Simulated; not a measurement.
**InGaN₂: energy over the lattice constants a and c**

A grid of calculations on InGaN2 (P3m1, No. 156; 4 atoms in the cell), to see where the energy is lowest and how it rises around there.

Computed with an electronic-structure code (DFT PBE, scalar-relativistic, plane waves, PAW, unless a step's input says otherwise).

1 further run of the same task is left out (set aside as unsound or not needed).

**1. The starting structure**

It takes space group P3m1 (No. 156, trigonal). The conventional cell has a = 3.399 Å, b = 3.399 Å, c = 5.552 Å, α = 90.00°, β = 90.00°, γ = 120.00°. In (site symmetry 3m) has 4 N at 2.13 to 2.20 Å as nearest neighbours. Around Ga (site symmetry 3m) lie 4 N at 1.94 to 2.05 Å. Around N (site symmetry 3m) lie 1 Ga at 1.94 Å and 3 In at 2.13 Å. Around N (site symmetry 3m) lie 3 Ga at 2.05 Å and 1 In at 2.20 Å.

Structure file:

```cif
data_structure
_symmetry_space_group_name_H-M 'P 1'
_symmetry_Int_Tables_number 1
_cell_length_a 3.3993
_cell_length_b 3.3993
_cell_length_c 5.5516
_cell_angle_alpha 90.000
_cell_angle_beta 90.000
_cell_angle_gamma 120.000
_cell_volume 55.56
loop_
_atom_site_label
_atom_site_type_symbol
_atom_site_fract_x
_atom_site_fract_y
_atom_site_fract_z
_atom_site_occupancy
In1 In 0.00000 0.00000 0.99840 1
Ga1 Ga 0.66667 0.33333 0.49536 1
N1 N 0.66667 0.33333 0.14562 1
N2 N 0.00000 0.00000 0.60222 1
```

The structure comes from the Materials Project (structure only).

**2. Quick check of gap, pressure and forces**

File input.yaml:

```yaml
crystal:
  lattice:
    - [3.3992882054, 0.0, 0.0]
    - [-1.6996441027, 2.9438699407, 0.0]
    - [0.0, 0.0, 5.551613]
  atoms:
    - { symbol: In, position: [0.0, 0.0, 0.998402] }
    - { symbol: Ga, position: [0.66666667, 0.33333333, 0.495356] }
    - { symbol: "N", position: [0.66666667, 0.33333333, 0.145617] }
    - { symbol: "N", position: [0.0, 0.0, 0.602224] }
basis:
  ecutwfc: 520.0
kpoints:
  mp_grid: { grid: [6, 6, 4] }
hamiltonian:
  xc: pbe
  pseudopotentials: { kind: paw, paw: { folder: soft_1 } }
scf:
  occupations: { method: gaussian, width: 0.1 }
output:
  forces: true
  stress: true
  eigenvalues: true
```

Run with:

```bash
$ dft run input.yaml --threads 1 --pin off --max-ram 2048MiB --backend cpu --events-out ev --progress --plain --runs-dir out
```

The program printed (excerpt; [...] marks lines left out):

```text
Warning: RAYON_NUM_THREADS=1 ignored (pool sized by the plan → 1); use --threads N
[...]
Pseudopotentials: kind: paw
Pseudopotential: In, paw, valence charge 13, recommended cutoff 420 eV (normal), <dir>
Pseudopotential: Ga, paw, valence charge 13, recommended cutoff 420 eV (normal), <dir>
Pseudopotential: N, paw, valence charge 5, recommended cutoff 420 eV (normal), <dir>
Functional definition: PBE
[...]
Crystal: 4 atoms, lattice volume = 55.555 Å³
Basis set: ecut = 520 eV, 1509 PW (Γ), exchange–correlation on 54×54×90 points (8 copies of the dense FFT grid, shifted against one another)
Bands: 22, of which v1, the nominal top of the filled ones, is band 18 counted from 1 (17 counted from 0)
Symmetry: 6 space group operations
Space group: P3m1 (ITA 156), of the structure as read, at distance tolerance 3.8e-5 Å
k-points: 24 of 144 (time reversal used)
[...]
SCF iter   1: F=—  HF=-10150.470116 eV  |F-HF|=—  |Δ(HF+E_count)|=         —  Δρ=8.72e-2  dr2=4.59e0  ethr=3.10e-3  ⟨swp⟩=5.8  Hψ=2255  notcnv=0
[...]
SCF iter   9: F=-10149.313818 eV  HF=-10149.313818 eV  |F-HF|=7.83e-9  |Δ(HF+E_count)|=   2.64e-7  Δρ=5.36e-6  dr2=1.57e-8  ethr=2.78e-10  ⟨swp⟩=5.2  Hψ=2439  notcnv=0
[...]
SCF converged after 9 iterations
Free energy (F): -10149.313818 eV
[...]
E sigma→0 (E₀):  -10149.313673 eV
Entropy (-TS):   -0.000291 eV (-0.073 meV/atom)
Fermi energy:    9.402974 eV
[...]
--- Forces (eV/Å), atoms counted from 1 ---
  atom   1  In     0.00000000     0.00000000    -0.04362518
  atom   2  Ga     0.00000000     0.00000000     0.05753531
  atom   3  N      0.00000000     0.00000000    -0.04739584
  atom   4  N      0.00000000     0.00000000     0.03348819
[...]
--- Stress (GPa, compression-positive) ---
       -0.150718       0.000000      -0.000000
        0.000000      -0.150718       0.000000
       -0.000000       0.000000       0.308073
  P = ⅓ Tr σ = 0.0022 GPa (0.022 kbar)
--- Band table (eV; the first three rows and the last of 24) ---
  k-point 0: bands = ["-5.8164", "-5.5788", "-4.4082", "-4.4082", "-4.3355", "-4.2682", "-4.2682", "-4.0806", "-4.0806", "-3.7220", "-3.7220", "-2.4201", "2.9187", "8.1338", "8.1338", "8.9872", "9.2749", "9.2749", "9.5065", "12.4379", "16.6758", "18.2046"]
[...]
```

Wall time 8.7 s (1 thread of Arm Neoverse N1, shared host); peak memory 0.35 GiB.

From the probe: pressure 0.0 GPa, largest force 0.06 eV/Å, gap on this mesh 0.23 eV. The gap decides the next run's mesh: 12×12×6 points and a smearing of 0.01 eV.

**3. The relaxation**

Changes to input.yaml since step 2:

```diff
@@ -13,3 +13,3 @@
 kpoints:
-  mp_grid: { grid: [6, 6, 4] }
+  mp_grid: { grid: [12, 12, 6] }
 hamiltonian:
@@ -18,3 +18,3 @@
 scf:
-  occupations: { method: gaussian, width: 0.1 }
+  occupations: { method: gaussian, width: 0.01 }
 output:
@@ -23 +23,6 @@
   eigenvalues: true
+relax:
+  adjacent_minimum: "off"
+  f_tol: 0.005
+  max_steps: 80
+  cell: { stress_tol: 0.05 }
```

Run with:

```bash
$ dft run input.yaml --threads 1 --pin off --max-ram 2048MiB --backend cpu --events-out ev --progress --plain --runs-dir out
```

The program printed (excerpt; [...] marks lines left out):

```text
Warning: RAYON_NUM_THREADS=1 ignored (pool sized by the plan → 1); use --threads N
[...]
[... 5 set-up lines as earlier in the session ...]
[...]
Crystal: 4 atoms, lattice volume = 55.555 Å³
Basis set: ecut = 520 eV, 1509 PW (Γ), exchange–correlation on 54×54×90 points (8 copies of the dense FFT grid, shifted against one another)
Bands: 22, of which v1, the nominal top of the filled ones, is band 18 counted from 1 (17 counted from 0)
[... 2 set-up lines as earlier in the session ...]
k-points: 100 of 864 (time reversal used)
[...]
        0.000000      -0.013076       0.000000
        0.000000       0.000000       0.018779
  P = ⅓ Tr σ = -0.0025 GPa (-0.025 kbar)
--- Band table (eV; the first three rows and the last of 100) ---
[... band rows left out ...]
[...]
--- Relaxed structure (4 steps of the walk, 4 accepted, 1 SCFs on fresh bases) ---
  F+E_penalty+E_count = -10149.32142835 eV   max|allowed force component| = 4.044e-3 eV/Å   (the final SCF, on the basis selected at the relaxed cell)
  cell:  # Å, volume = 55.5554 Å³
    - [3.3964019741281364, 1.8301299703149738e-33, 4.784922872892773e-19]
    - [-1.6982009870640682, 2.941370391058584, -2.392461436446361e-19]
    - [7.814588943289644e-19, 0.0, 5.561056943303339]
  atoms:
    - { symbol: In, position: [1.8329504486911435e-17, -1.8503717008154225e-17, 0.9977563084209639] }
    - { symbol: Ga, position: [0.6666666666666666, 0.3333333333333333, 0.49551912181550695] }
    - { symbol: N, position: [0.6666666666666666, 0.3333333333333333, 0.14555882800954298] }
    - { symbol: N, position: [1.8649613264759954e-17, -1.8503717008154225e-17, 0.6027647417539864] }
```

Wall time 2.7 min (1 thread of Arm Neoverse N1, shared host); peak memory 0.47 GiB.

Relaxation path:

```
step  energy from step 1 (eV/cell)  largest force component (eV/Å)  pressure (GPa)  volume (Å³)
   1                        0.0000                          0.0578            0.04        55.56
   2                       -0.0003                          0.0296            0.03        55.54
   3                       -0.0003                          0.0101            0.01        55.55
   4                       -0.0003                          0.0040            0.00        55.56
   5                       -0.0003                          0.0040            0.00        55.56
```

Step 1 is the start. Step 5 repeats the geometry before it on a plane-wave basis chosen anew for that cell, so its energy need not be comparable with the rows above.

|  | before | after | change |
| --- | --- | --- | --- |
| a (Å) | 3.399 | 3.396 | -0.1 % |
| b (Å) | 3.399 | 3.396 | -0.1 % |
| c (Å) | 5.552 | 5.561 | +0.2 % |
| volume (Å³/atom) | 13.89 | 13.89 | 0.0 % |
| shortest distance (Å) | 1.942 | 1.946 | +0.2 % |
| space group (0.01 Å) | P3m1 | P3m1 | same |

The run keeps the 6 symmetry operations of the start, so it could not have lowered the symmetry.

**4. The zero of the map**

File input.yaml:

```yaml
crystal:
  lattice:
    - [3.3964019741, 0.0, 0.0]
    - [-1.6982009871, 2.9413703911, 0.0]
    - [0.0, 0.0, 5.5610569433]
  atoms:
    - { symbol: In, position: [0.0, 0.0, 0.9977563084] }
    - { symbol: Ga, position: [0.6666666667, 0.3333333333, 0.4955191218] }
    - { symbol: "N", position: [0.6666666667, 0.3333333333, 0.145558828] }
    - { symbol: "N", position: [0.0, 0.0, 0.6027647418] }
basis:
  ecutwfc: 520.0
kpoints:
  mp_grid: { grid: [12, 12, 6] }
hamiltonian:
  xc: pbe
  pseudopotentials: { kind: paw, paw: { folder: soft_1 } }
scf:
  occupations: { method: gaussian, width: 0.03 }
output:
  forces: true
  stress: true
  eigenvalues: true
  write_density: true
  write_potential: true
  elf: true
  volumetric_format: npy
```

Run with:

```bash
$ dft run input.yaml --threads 1 --pin off --max-ram 2048MiB --backend cpu --events-out ev --progress --plain --runs-dir out
```

The program printed:

```text
Warning: RAYON_NUM_THREADS=1 ignored (pool sized by the plan → 1); use --threads N
Engine: dft, aarch64-unknown-linux-gnu
[... 5 set-up lines as earlier in the session ...]
  parameter kappa = 0.804
  parameter beta = 0.06672455060314922
  exchange = pbe_x(kappa = kappa, mu = beta*pi^2/3)
  correlation = pbe_c(beta = beta)
Crystal: 4 atoms, lattice volume = 55.555 Å³
Basis set: ecut = 520 eV, 1521 PW (Γ), exchange–correlation on 54×54×90 points (8 copies of the dense FFT grid, shifted against one another)
Bands: 22, of which v1, the nominal top of the filled ones, is band 18 counted from 1 (17 counted from 0)
[... 2 set-up lines as earlier in the session ...]
k-points: 100 of 864 (time reversal used)
Non-local potential: In, projectors of the file, l = 0: 2, l = 1: 2, l = 2: 2, l = 3: 1
Non-local potential: Ga, projectors of the file, l = 0: 2, l = 1: 2, l = 2: 3, l = 3: 1
Non-local potential: N, projectors of the file, l = 0: 2, l = 1: 2, l = 2: 1
PAW form: soft (Blöchl's): semilocal exchange-correlation on the pseudo side does not see the compensation charge
PAW one-centre angular grid: In, 590 points (default); XC on 64 Gauss nodes
PAW one-centre angular grid: Ga, 590 points (default); XC on 64 Gauss nodes
PAW one-centre angular grid: N, 110 points (default); XC on 64 Gauss nodes
Initial density: superposition of atomic densities (chi_scale 0.1, normalization cell, long waves kept (reshape's long-wave potential 0.07 eV rms))
Initial wavefunctions: pseudopotential atomic-orbital guess
Functional: x = pbe(κ = 0.804, μ = 0.2195149727645171), c = pbe(β = 0.06672455060314922)
SCF iter   1: F=—  HF=-10150.471556 eV  |F-HF|=—  |Δ(HF+E_count)|=         —  Δρ=8.70e-2  dr2=4.57e0  ethr=3.10e-3  ⟨swp⟩=5.2  Hψ=9798  notcnv=0
preconditioner: auto → Resta (q_TF=auto, 2.538 Å⁻¹)  ε∞=4.7  [insulator: Δε(μ)=1.133 eV  Ē_g=15.548 eV  σ=0.030 eV  W_gap=1.00  n_scr=22 (ndim 8)  ℏωp=29.9 eV  f_vac=0.000  D(μ)=0.00/eV (n_scr^D=0)  ε∞_Penn≈4.7]
SCF iter   2: F=—  HF=-10149.550727 eV  |F-HF|=—  |Δ(HF+E_count)|=   9.21e-1  Δρ=4.18e-2  dr2=1.01e0  ethr=3.10e-3  ⟨swp⟩=2.1  Hψ=3982  notcnv=0
SCF iter   3: F=—  HF=-10149.318676 eV  |F-HF|=—  |Δ(HF+E_count)|=   2.32e-1  Δρ=7.97e-3  dr2=3.37e-2  ethr=2.79e-3  ⟨swp⟩=2.0  Hψ=3085  notcnv=0
SCF iter   4: F=—  HF=-10149.321579 eV  |F-HF|=—  |Δ(HF+E_count)|=   2.90e-3  Δρ=3.06e-3  dr2=3.38e-3  ethr=9.35e-5  ⟨swp⟩=2.0  Hψ=5073  notcnv=0
SCF iter   5: F=—  HF=-10149.320888 eV  |F-HF|=—  |Δ(HF+E_count)|=   6.91e-4  Δρ=1.02e-3  dr2=7.24e-4  ethr=9.40e-6  ⟨swp⟩=2.0  Hψ=4392  notcnv=0
SCF iter   6: F=—  HF=-10149.321343 eV  |F-HF|=—  |Δ(HF+E_count)|=   4.55e-4  Δρ=3.21e-4  dr2=7.96e-5  ethr=2.01e-6  ⟨swp⟩=2.0  Hψ=4185  notcnv=0
SCF iter   7: F=—  HF=-10149.321422 eV  |F-HF|=—  |Δ(HF+E_count)|=   7.92e-5  Δρ=8.46e-5  dr2=4.74e-6  ethr=2.21e-7  ⟨swp⟩=2.0  Hψ=3854  notcnv=0
SCF iter   8: F=—  HF=-10149.321428 eV  |F-HF|=—  |Δ(HF+E_count)|=   6.04e-6  Δρ=1.71e-5  dr2=2.21e-7  ethr=1.32e-8  ⟨swp⟩=2.1  Hψ=3906  notcnv=0
SCF iter   9: F=-10149.321428 eV  HF=-10149.321428 eV  |F-HF|=8.76e-9  |Δ(HF+E_count)|=   2.50e-7  Δρ=5.29e-6  dr2=1.49e-8  ethr=2.78e-10  ⟨swp⟩=9.2  Hψ=16421  notcnv=0
SCF 1 converged in 9 iterations: F = -10149.321428 eV  dr2 = 1.49e-8
SCF converged after 9 iterations
Free energy (F): -10149.321428 eV
Harris-Foulkes:  -10149.321428 eV  (|F-HF|=8.76e-9)
Internal energy: -10149.321428 eV  (E = F + TS)
E sigma→0 (E₀):  -10149.321428 eV
Fermi energy:    9.391442 eV
--- Per-component energies (eV) ---
  E_band       = -21.978491
  E_kinetic    = 585.041162
  E_local      = -2690.479893  (includes V_loc(G=0)·N_el)
  E_nonlocal   = 309.106370
  E_hartree    = 1402.129281
  E_xc         = -322.390835
  E_vxc        = -292.815976  (∫ρ·V_xc dr)
  E_paw        = -6464.320025  (= ΣΔE_a)
  E_vpaw       = -737.092055  (= ΣTr[D̂ρ^β])
  E_aug_tail   = -0.000121  (compensation charges beyond the density's cutoff)
  E_ewald      = -2968.407368
  E_smearing   = -0.000000  (= −TS)
  E_closure    = 0.000000  (closes the sum)
  Σ components = -10149.321428   (vs F -10149.321428, Δ=0.00e0)
--- Forces (eV/Å), atoms counted from 1 ---
  atom   1  In     0.00000000     0.00000000     0.00403503
  atom   2  Ga    -0.00000000     0.00000000     0.00238314
  atom   3  N     -0.00000000     0.00000000    -0.00316780
  atom   4  N     -0.00000000     0.00000000    -0.00325212
  max |Σ_I F_I| component: 1.75e-6 eV/Å
--- Stress (GPa, compression-positive) ---
       -0.013173       0.000000       0.000000
        0.000000      -0.013173      -0.000000
        0.000000      -0.000000       0.018554
  P = ⅓ Tr σ = -0.0026 GPa (-0.026 kbar)
--- Band table (eV; the first three rows and the last of 100) ---
  k-point 0: bands = ["-5.8126", "-5.5839", "-4.4148", "-4.4148", "-4.3383", "-4.2724", "-4.2724", "-4.0781", "-4.0781", "-3.7182", "-3.7182", "-2.4324", "2.9062", "8.1335", "8.1335", "8.9797", "9.2811", "9.2811", "9.4990", "12.4542", "16.6646", "18.2158"]
  k-point 1: bands = ["-5.7853", "-5.5665", "-4.4151", "-4.4151", "-4.2896", "-4.2749", "-4.2749", "-4.0748", "-4.0748", "-3.7191", "-3.7191", "-2.6695", "3.2953", "8.0327", "8.1806", "8.1806", "9.2287", "9.2287", "10.3668", "12.4599", "16.4707", "18.2227"]
  k-point 2: bands = ["-5.7361", "-5.5246", "-4.4154", "-4.4154", "-4.2798", "-4.2798", "-4.1167", "-4.0684", "-4.0684", "-3.7209", "-3.7209", "-3.1845", "4.2529", "6.8123", "8.2927", "8.2927", "9.1059", "9.1059", "11.2872", "12.4395", "16.0238", "18.0408"]
  k-point 99: bands = ["-5.7522", "-5.3627", "-4.3420", "-4.3110", "-4.3051", "-4.2658", "-3.9630", "-3.8961", "-3.8110", "-3.7749", "-2.4016", "-1.6198", "3.3794", "4.0910", "5.4259", "5.9301", "7.5595", "8.0930", "14.4606", "14.6273", "15.1140", "16.1738"]
```

It took 46 s on 1 thread of Arm Neoverse N1, shared host; peak memory 0.44 GiB.

Density in a lattice plane of the grid's cell (edges 3.40 and 5.56 Å, at 0.000 of the third edge), which holds In and N.

Values in e/Å³, 12 rows by 8 columns:
```
 5.85  3.35  0.58  0.15  0.10  0.15  0.58  3.35
 0.89  0.55  0.22  0.08  0.05  0.08  0.22  0.55
 0.83  0.56  0.23  0.09  0.06  0.09  0.23  0.56
 3.03  1.83  0.50  0.17  0.11  0.17  0.50  1.83
 3.39  2.61  0.69  0.27  0.21  0.26  0.69  2.61
 1.71  1.04  0.43  0.28  0.28  0.25  0.44  1.04
 0.30  0.24  0.17  0.17  0.20  0.17  0.17  0.24
 0.08  0.08  0.09  0.12  0.14  0.12  0.09  0.08
 0.10  0.10  0.12  0.17  0.21  0.17  0.11  0.10
 0.70  0.43  0.26  0.29  0.35  0.29  0.26  0.43
 5.46  3.10  0.59  0.33  0.34  0.33  0.59  3.10
10.86  6.23  1.12  0.26  0.20  0.26  1.12  6.23
```
Columns run along the first of these edges and rows up along the second, over one cell in 8 and 12 even steps from the bottom left corner. Atoms in the plane (fractional): In at (1.00, 1.00), N at (1.00, 0.60).

ELF in the same plane.

Values, 12 rows by 8 columns:
```
0.05 0.13 0.23 0.16 0.14 0.16 0.23 0.13
0.18 0.19 0.18 0.10 0.05 0.10 0.18 0.19
0.77 0.68 0.43 0.15 0.06 0.15 0.43 0.68
0.53 0.76 0.68 0.29 0.13 0.29 0.68 0.76
0.10 0.69 0.75 0.30 0.17 0.30 0.75 0.69
0.78 0.81 0.60 0.22 0.20 0.22 0.60 0.81
0.53 0.45 0.25 0.17 0.18 0.17 0.25 0.45
0.07 0.06 0.08 0.16 0.21 0.16 0.08 0.06
0.10 0.09 0.16 0.36 0.46 0.36 0.16 0.09
0.25 0.20 0.21 0.51 0.63 0.51 0.21 0.20
0.05 0.14 0.19 0.39 0.59 0.39 0.19 0.14
0.00 0.03 0.21 0.22 0.35 0.22 0.21 0.03
```
Columns run along the first of these edges and rows up along the second, over one cell in 8 and 12 even steps from the bottom left corner. Atoms in the plane (fractional): In at (1.00, 1.00), N at (1.00, 0.60).

Both are smooth fields of the valence electrons: close to the nuclei they are not physical.

Maxima of ELF outside the ion cores: 0.85 on the N–Ga line, 0.7 Å from N; 0.84 in the shell around N, 0.6 Å from N.

**5. Changed: dispersion d4**

Changes to input.yaml since step 4:

```diff
@@ -17,2 +17,3 @@
   pseudopotentials: { kind: paw, paw: { folder: soft_1 } }
+  dispersion: d4
 scf:
@@ -21,7 +22,3 @@
   forces: true
+  eigenvalues: true
   stress: true
-  eigenvalues: true
-  write_density: true
-  write_potential: true
-  elf: true
-  volumetric_format: npy
```

Run with:

```bash
$ dft run input.yaml --threads 1 --pin off --max-ram 2048MiB --backend cpu --events-out ev --progress --plain --runs-dir out
```

The program printed (excerpt; [...] marks lines left out):

```text
Warning: RAYON_NUM_THREADS=1 ignored (pool sized by the plan → 1); use --threads N
[...]
[... 5 set-up lines as earlier in the session ...]
[...]
Crystal: 4 atoms, lattice volume = 55.555 Å³
Basis set: ecut = 520 eV, 1521 PW (Γ), exchange–correlation on 54×54×90 points (8 copies of the dense FFT grid, shifted against one another)
Bands: 22, of which v1, the nominal top of the filled ones, is band 18 counted from 1 (17 counted from 0)
[... 2 set-up lines as earlier in the session ...]
k-points: 100 of 864 (time reversal used)
[...]
SCF iter   1: F=—  HF=-10151.813908 eV  |F-HF|=—  |Δ(HF+E_count)|=         —  Δρ=8.70e-2  dr2=4.57e0  ethr=3.10e-3  ⟨swp⟩=5.2  Hψ=9798  notcnv=0
[...]
SCF iter   9: F=-10150.663780 eV  HF=-10150.663780 eV  |F-HF|=8.75e-9  |Δ(HF+E_count)|=   2.50e-7  Δρ=5.29e-6  dr2=1.49e-8  ethr=2.78e-10  ⟨swp⟩=5.3  Hψ=10102  notcnv=0
[...]
SCF converged after 9 iterations
Free energy (F): -10150.663780 eV
[...]
E sigma→0 (E₀):  -10150.663780 eV
Fermi energy:    9.391442 eV
[...]
--- Forces (eV/Å), atoms counted from 1 ---
  atom   1  In    -0.00000000     0.00000000     0.01505660
  atom   2  Ga    -0.00000000     0.00000000    -0.01560414
  atom   3  N     -0.00000000     0.00000000    -0.00735350
  atom   4  N     -0.00000000     0.00000000     0.00790161
[...]
--- Stress (GPa, compression-positive) ---
       -4.065590      -0.000000       0.000000
        0.000000      -4.065590      -0.000000
        0.000000      -0.000000      -3.976882
  P = ⅓ Tr σ = -4.0360 GPa (-40.360 kbar)
--- Band table (eV; the first three rows and the last of 100) ---
[... band rows left out ...]
[...]
```

It took 35 s on 1 thread of Arm Neoverse N1, shared host; peak memory 0.45 GiB.

```
    run     ending                                     energy change  pressure (GPa)  gap (eV)  force (eV/Å)  cycles  time
 step 4  converged                                                 0             0.0      0.22          0.00       9  46 s
variant  converged  -335.6 meV/atom (offset of the dispersion model)            -4.0      0.22          0.02       9  35 s
```

Changing the dispersion term moves the energy by -335.6 meV/atom, and the pressure goes from 0.0 to -4.0 GPa. The dispersion term adds attraction between atoms and pulls the pressure down.

**6. Plan of the scan**

The energy is mapped over the lattice constants a and c of the conventional cell.

First coordinate, lattice constant a (and b): 5 values from 3.295 to 3.498 Å. Second coordinate, lattice constant c: 5 values from 5.116 to 6.006 Å.

Nothing else is relaxed (fractional coordinates fixed). Energies count from the relaxed crystal. Points are written as (first, second).

Of the runs on the grid, 8 are shown in the steps below; the others differ only in the two coordinates.

**7. The run at (3.396 Å, 5.116 Å)**

Changes to input.yaml since step 4:

```diff
@@ -4,3 +4,3 @@
     - [-1.6982009871, 2.9413703911, 0.0]
-    - [0.0, 0.0, 5.5610569433]
+    - [0.0, 0.0, 5.1162]
   atoms:
@@ -23,5 +23 @@
   eigenvalues: true
-  write_density: true
-  write_potential: true
-  elf: true
-  volumetric_format: npy
```

Run with:

```bash
$ dft run input.yaml --threads 1 --pin off --max-ram 2048MiB --backend cpu --events-out ev --progress --plain --runs-dir out
```

The program printed (excerpt; [...] marks lines left out):

```text
Warning: RAYON_NUM_THREADS=1 ignored (pool sized by the plan → 1); use --threads N
[...]
[... 5 set-up lines as earlier in the session ...]
[...]
Crystal: 4 atoms, lattice volume = 51.111 Å³
Basis set: ecut = 520 eV, 1387 PW (Γ), exchange–correlation on 54×54×80 points (8 copies of the dense FFT grid, shifted against one another)
Bands: 22, of which v1, the nominal top of the filled ones, is band 18 counted from 1 (17 counted from 0)
[... 1 set-up line as earlier in the session ...]
Space group: P3m1 (ITA 156), of the structure as read, at distance tolerance 3.7e-5 Å
k-points: 100 of 864 (time reversal used)
[...]
SCF iter   1: F=—  HF=-10150.312766 eV  |F-HF|=—  |Δ(HF+E_count)|=         —  Δρ=1.00e-1  dr2=5.59e0  ethr=3.10e-3  ⟨swp⟩=5.3  Hψ=9855  notcnv=0
[...]
SCF iter  10: F=-10148.835453 eV  HF=-10148.835453 eV  |F-HF|=8.49e-9  |Δ(HF+E_count)|=   5.26e-7  Δρ=6.23e-6  dr2=1.61e-8  ethr=2.78e-10  ⟨swp⟩=5.9  Hψ=10417  notcnv=0
[...]
SCF converged after 10 iterations
Free energy (F): -10148.835453 eV
[...]
E sigma→0 (E₀):  -10148.835453 eV
Fermi energy:    10.820470 eV
[...]
--- Forces (eV/Å), atoms counted from 1 ---
  atom   1  In     0.00000000    -0.00000000     1.47427652
  atom   2  Ga     0.00000000    -0.00000000     1.87123242
  atom   3  N     -0.00000000     0.00000000    -1.91569703
  atom   4  N     -0.00000000     0.00000000    -1.42980534
[...]
--- Stress (GPa, compression-positive) ---
        5.647062      -0.000000       0.000000
       -0.000000       5.647062      -0.000000
        0.000000      -0.000000      39.724514
  P = ⅓ Tr σ = 17.0062 GPa (170.062 kbar)
--- Band table (eV; the first three rows and the last of 100) ---
[... band rows left out ...]
[...]
```

Run time: 35 s. Hardware: 1 thread of Arm Neoverse N1, shared host; peak memory 0.43 GiB.

That is 121 meV/atom from the zero.

(Part 1 of 2 ends here.)
